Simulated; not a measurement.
Set up this calculation, as the native input.

```
Task                                : band structure
Functional                          : LDA
Potentials or basis                 : built-in PAW
Cutoff                              : 420 eV (not typed: the program's choice for these potentials)
k mesh                              : 5 × 5 × 4
Occupations                         : fermi-dirac, width 0.05 eV
Spin                                : no spin polarisation
Path                                : [["G", "X", "M", "G", "Z", "R", "A", "Z"], ["X", "R"], ["M", "A"]]
Points for each segment of the path : 14
```

Crystal: TiHg.

```
Hg Ti
1.0
     3.00900    0.00000    0.00000
     0.00000    3.00900    0.00000
     0.00000    0.00000    4.04100
Hg Ti
1 1
Cartesian
  0.0000 0.0000 0.0000
  1.5045 1.5045 2.0205
```

These files were run (other wordings do the same):

input.yaml

```yaml
crystal:
  lattice:
    - [3.009, 0.0, 0.0]
    - [0.0, 3.009, 0.0]
    - [0.0, 0.0, 4.041]
  atoms:
    - { symbol: Hg, position: [0.0, 0.0, 0.0] }
    - { symbol: Ti, position: [0.5, 0.5, 0.5] }
hamiltonian:
  xc: lda
  pseudopotentials: { kind: paw }
kpoints:
  mp_grid: { grid: [5, 5, 4] }
  band_path:
    path:
      - [[0.0, 0.0, 0.0], [0.0, 0.5, 0.0], [0.5, 0.5, 0.0], [0.0, 0.0, 0.0], [0.0, 0.0, 0.5], [0.0, 0.5, 0.5], [0.5, 0.5, 0.5], [0.0, 0.0, 0.5]]
      - [[0.0, 0.5, 0.0], [0.0, 0.5, 0.5]]
      - [[0.5, 0.5, 0.0], [0.5, 0.5, 0.5]]
    npoints: 14
scf:
  occupations: { method: fermi_dirac, width: 0.05 }
  n_extra_bands: 6
output:
  forces: true
  stress: true
  eigenvalues: true
  fatbands: true
```

Potentials or basis: built-in PAW.

Command:

```sh
$ dft run input.yaml --threads 2 --pin off --max-ram 5632MiB --backend cpu --events-out ev --progress --plain --runs-dir out
```

It gave:

```yaml
Pressure: -6.7 GPa
Band_gap_on_the_k_mesh: none (metal or under the smearing width)
```

Caveat: the k mesh is coarse (spacing up to 0.42 Å⁻¹), so the values aren't converged; spin-orbit coupling is left out, which moves the levels of the heavy elements; the PAW data sets come from PBE, with cores solved anew for the run's functional, which leaves a small shift of forces and pressure.

Run time: 2.1 s on 2 threads of Arm Neoverse V2, with other jobs on the host, peak memory 0.3 GiB.
